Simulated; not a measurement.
# Cs2AgBiBr6: one candidate structure, part 3 of 3

Aim: relax Cs2AgBiBr6 from this start, structure reported for this formula (Fm-3m, No. 225), and see where it ends.

DFT r2SCAN, scalar-relativistic, plane waves, PAW.

**4. Variant: mp_grid.shift [0.5, 0.5, 0.5], hubbard.sites [{species: Ag, l: d, u_eff: 8.0}], hubbard.double_counting fll, mixing.algorithm anderson, mixing.beta 0.5**

File input.yaml:

```yaml
crystal:
  lattice:
    - [0.0, 5.6699398539, 5.6699398539]
    - [5.6699398539, 0.0, 5.6699398539]
    - [5.6699398539, 5.6699398539, 0.0]
  atoms:
    - { symbol: Cs, position: [0.25, 0.25, 0.25] }
    - { symbol: Cs, position: [0.75, 0.75, 0.75] }
    - { symbol: Ag, position: [0.5, 0.5, 0.5] }
    - { symbol: Bi, position: [0.0, 0.0, 0.0] }
    - { symbol: Br, position: [0.2518973674, 0.7481026326, 0.2518973674] }
    - { symbol: Br, position: [0.2518973674, 0.7481026326, 0.7481026326] }
    - { symbol: Br, position: [0.7481026326, 0.2518973674, 0.7481026326] }
    - { symbol: Br, position: [0.7481026326, 0.2518973674, 0.2518973674] }
    - { symbol: Br, position: [0.2518973674, 0.2518973674, 0.7481026326] }
    - { symbol: Br, position: [0.7481026326, 0.7481026326, 0.2518973674] }
basis:
  ecutwfc: 500
kpoints:
  mp_grid: { grid: [4, 4, 4], shift: [0.5, 0.5, 0.5] }
hamiltonian:
  xc: r2scan
  hubbard: { sites: [{ species: Ag, l: d, u_eff: 8.0 }], double_counting: fll }
scf:
  occupations: { method: gaussian, width: 0.02 }
  mixing: { algorithm: anderson, beta: 0.5 }
output:
  forces: true
  eigenvalues: true
  stress: true
```

On the command line:

```bash
> dft run input.yaml --threads 1 --pin off --max-ram 2560MiB --backend cpu --events-out ev --progress --plain --runs-dir out
```

Output, shortened:

```text
Warning: crystal.symmetry: narrowed to the stabiliser of the k-point mesh — unitary ops 48 → 12; excluded 36 operations that carry a point of the 4×4×4 mesh (shift [0.5, 0.5, 0.5]) off the mesh (the run samples exactly the mesh kpoints.mp_grid names, as under crystal.symmetry.detect: [...]
Warning: RAYON_NUM_THREADS=1 ignored (pool sized by the plan → 1); use --threads N
[...]
  atom   3  Ag     0.00000000     0.00000000    -0.00000000
  atom   4  Bi    -0.00000000    -0.00000000     0.00000000
  atom   5  Br     0.00018124    -0.16013427     0.00018124
  atom   6  Br     0.16013427    -0.00018124    -0.00018124
  atom   7  Br    -0.00018124     0.16013427    -0.00018124
  atom   8  Br    -0.16013427     0.00018124     0.00018124
[...]
--- Stress (GPa, compression-positive) ---
        0.246346      -0.000400      -0.000400
       -0.000400       0.246346      -0.000400
       -0.000400      -0.000400       0.246346
  P = ⅓ Tr σ = 0.2463 GPa (2.463 kbar)
--- Band table (eV; the first three rows and the last of 10) ---
[...]
Occupation matrices written to <dir>
```

Run time: 37 s. Hardware: 1 thread of Oxide Virtual Turin-like (Zen 5), shared host; peak memory 1.8 GiB.

| run | ending | energy change | pressure (GPa) | gap (eV) | force (eV/Å) | cycles | time |
| --- | --- | --- | --- | --- | --- | --- | --- |
| step 3 | converged | 0 | 0.0 | 1.67 | 0.00 | - | 1.8 min |
| variant | converged | +22.6 meV/atom (Hubbard term changed: no physical gain or loss) | 0.2 | 2.40 | 0.16 | 9 | 37 s |

Changing the k-point mesh, Hubbard U, double counting of the Hubbard term and mixing moves the energy by +22.6 meV/atom, and the gap on the mesh goes from 1.67 to 2.40 eV and the largest force goes from 0.00 to 0.16 eV/Å. Mixing only sets the path, so the shift comes from the other change. The U term adds an energy of its own, so the shift says nothing about which run is better. A gap read on a mesh depends on which points the mesh holds, and a coarse mesh shifts the density too.

**5. Results**

What follows sums up all 3 parts. Changes of volume or cell count from the first structure of part 1.

Formation energies count from the elements, computed with the same settings in runs not shown here.

| quantity | value |
| --- | --- |
| cell (conventional) | a = 11.340 Å, b = 11.340 Å, c = 11.340 Å, α = 90.00°, β = 90.00°, γ = 90.00° |
| space group | Fm-3m (No. 225) |
| volume | 36.46 Å³/atom |
| gap on the mesh | 1.67 eV |
| formation energy from the elements | -1.309 eV/atom |

In words: The space group stayed Fm-3m, and from the first guess the volume went from 35.43 to 36.46 Å³/atom. With -1.31 eV/atom it lies under the elements, which doesn't yet make it stable against other compounds of them. These runs have no spin-orbit coupling; with Bi it would split and shift bands.
